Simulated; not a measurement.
Molecular dynamics of CuHgSI

input.yaml

```yaml
accuracy: low
crystal:
  lattice:
    - [7.25483, 0.0, 0.0]
    - [0.0, 8.42643, 0.0]
    - [0.0, 0.0, 7.05889]
  atoms:
    - { symbol: Cu, position: [0.01869719, 0.37058689, 0.45621164] }
    - { symbol: Cu, position: [0.76448775, 0.56299588, 0.81415222] }
    - { symbol: Cu, position: [0.36376027, 0.88683589, 0.80671372] }
    - { symbol: Cu, position: [0.58314095, 0.16701319, 0.3738354] }
    - { symbol: Hg, position: [0.03390135, 1.15622354, 0.18009907] }
    - { symbol: Hg, position: [1.03624323, -0.04515153, 0.68106335] }
    - { symbol: Hg, position: [0.40249336, 0.43627399, 0.61995134] }
    - { symbol: Hg, position: [0.65250802, 0.41467878, 0.09418707] }
    - { symbol: S, position: [0.17800959, 0.89893492, 1.04637734] }
    - { symbol: S, position: [0.87345233, 0.15705466, 0.51751094] }
    - { symbol: S, position: [0.37168994, 0.3573278, 0.29908807] }
    - { symbol: S, position: [0.50586779, 0.63366358, 0.88011287] }
    - { symbol: I, position: [0.85211815, 0.6451761, 0.42591096] }
    - { symbol: I, position: [0.08470419, 0.40141037, 0.85167255] }
    - { symbol: I, position: [0.59099079, 0.1433507, 0.96137549] }
    - { symbol: I, position: [0.42746266, 0.86451304, 0.43766711] }
basis:
  ecutwfc: 420.0
kpoints:
  mp_grid: { grid: [1, 1, 1] }
hamiltonian:
  xc: pbe
scf:
  occupations: { method: fermi_dirac, width: 0.05 }
  lower_state_search: "off"
md:
  timestep: 2
  n_steps: 290
  ensemble: nvt_nose_hoover
  temperature: 1950.0
  initial_velocities: maxwell_boltzmann
  seed: 41806
  nose_hoover: { tau: 50.0, chain_length: 3 }
```

Launched with:

```bash
$ dft run input.yaml --threads 1 --pin off --max-ram 3072MiB --backend cpu --events-out ev --progress --plain --runs-dir out
```

It goes on from the last frame of an earlier run, with new velocities.

Output, in part (step lines):

```
md step     0: t =     0.00 fs  T =  1950.0 K  F+E_penalty+E_count = -115413.66011003 eV  E_kin = 3.780855 eV  conserved = -115409.87925506 eV  (17 SCF iters)
md step     1: t =     2.00 fs  T =  1889.2 K  F+E_penalty+E_count = -115413.54157892 eV  E_kin = 3.662931 eV  conserved = -115409.87869403 eV  (8 SCF iters)
md step     2: t =     4.00 fs  T =  1829.9 K  F+E_penalty+E_count = -115413.42557553 eV  E_kin = 3.547951 eV  conserved = -115409.87807248 eV  (8 SCF iters)
md step     3: t =     6.00 fs  T =  1777.3 K  F+E_penalty+E_count = -115413.32199043 eV  E_kin = 3.446031 eV  conserved = -115409.87748269 eV  (8 SCF iters)
md step     4: t =     8.00 fs  T =  1736.3 K  F+E_penalty+E_count = -115413.24009489 eV  E_kin = 3.366590 eV  conserved = -115409.87704084 eV  (9 SCF iters)
md step     5: t =    10.00 fs  T =  1710.6 K  F+E_penalty+E_count = -115413.18678889 eV  E_kin = 3.316628 eV  conserved = -115409.87685020 eV  (5 SCF iters)
md step     6: t =    12.00 fs  T =  1701.6 K  F+E_penalty+E_count = -115413.16508439 eV  E_kin = 3.299256 eV  conserved = -115409.87695994 eV  (4 SCF iters)
md step     7: t =    14.00 fs  T =  1708.7 K  F+E_penalty+E_count = -115413.17342039 eV  E_kin = 3.313042 eV  conserved = -115409.87733865 eV  (4 SCF iters)
[... lines left out ...]
md step   289: t =   578.00 fs  T =  2094.3 K  F+E_penalty+E_count = -115412.71153768 eV  E_kin = 4.060688 eV  conserved = -115409.87783387 eV  (5 SCF iters)
md step   290: t =   580.00 fs  T =  2102.4 K  F+E_penalty+E_count = -115412.72238495 eV  E_kin = 4.076434 eV  conserved = -115409.87784452 eV  (8 SCF iters)
```

The steps, from the saved trajectory:

```
time (fs)  T (K)  potential energy less start (eV)  conserved less start (meV/atom)
      0.0   1950                             0.000                             0.00
     18.0   1758                             0.405                             0.05
     36.0   2067                            -0.067                             0.03
     54.0   1941                             0.301                            -0.07
     72.0   1637                             1.064                             0.11
     90.0   2334                             0.270                            -0.01
    108.0   2429                             0.896                             0.14
    126.0   2451                             1.515                             0.15
    144.0   2504                             1.820                             0.14
    162.0   2425                             2.065                             0.23
    180.0   2636                             1.375                             0.12
    198.0   2314                             1.103                             0.06
    216.0   1606                             1.534                             0.19
    234.0   1621                             1.061                             0.07
    252.0   1658                             0.850                             0.10
    270.0   1684                             0.811                             0.07
    288.0   1478                             1.328                             0.10
    306.0   1313                             1.890                             0.17
    324.0   1759                             1.473                             0.10
    342.0   2301                             0.978                             0.11
    360.0   2607                             0.669                             0.09
    378.0   2429                             0.875                             0.08
    396.0   2274                             0.828                            -0.04
    414.0   2076                             0.820                             0.06
    432.0   1934                             0.758                             0.08
    450.0   1833                             0.734                             0.06
    468.0   1686                             0.918                             0.06
    486.0   1516                             1.280                             0.12
    504.0   1706                             1.073                             0.06
    522.0   1967                             0.793                             0.05
    540.0   1862                             1.164                             0.09
    558.0   1921                             1.176                             0.03
    576.0   2085                             0.960                             0.09
```

All steps were run. The conserved energy stayed within 0.23 meV per atom of its start (net change 0.088 meV per atom), so the integration is sound. A run of 0.58 ps of so small a system gives no equilibrium averages. Limits of this set-up: coarse k mesh, low accuracy level.

Mean squared displacements from the first frame to the last, about the centre of mass: Cu 5.25 Å², Hg 2.10 Å², S 1.37 Å², I 1.68 Å².

Last frame:

```xyz
16
Lattice="7.2548 0.0000 0.0000 0.0000 8.4264 0.0000 0.0000 0.0000 7.0589" Properties=species:S:1:pos:R:3
Cu 0.809 2.746 2.058
Cu 6.402 4.606 5.421
Cu 0.598 4.834 7.953
Cu 3.065 1.722 1.918
Hg 0.778 8.430 1.336
Hg 6.031 0.877 5.906
Hg 3.045 4.474 4.200
Hg 5.476 3.684 1.014
S 0.307 6.574 6.734
S 6.050 1.970 3.051
S 2.938 4.020 1.485
S 4.522 5.124 6.163
I 7.599 5.475 3.413
I 0.895 2.877 5.062
I 2.915 1.019 6.395
I 3.798 7.779 2.375
```

Run time: 12 min on 1 thread of Intel(R) Xeon(R) Platinum 8488C (Sapphire Rapids), on a shared host, peak memory 0.64 GiB.
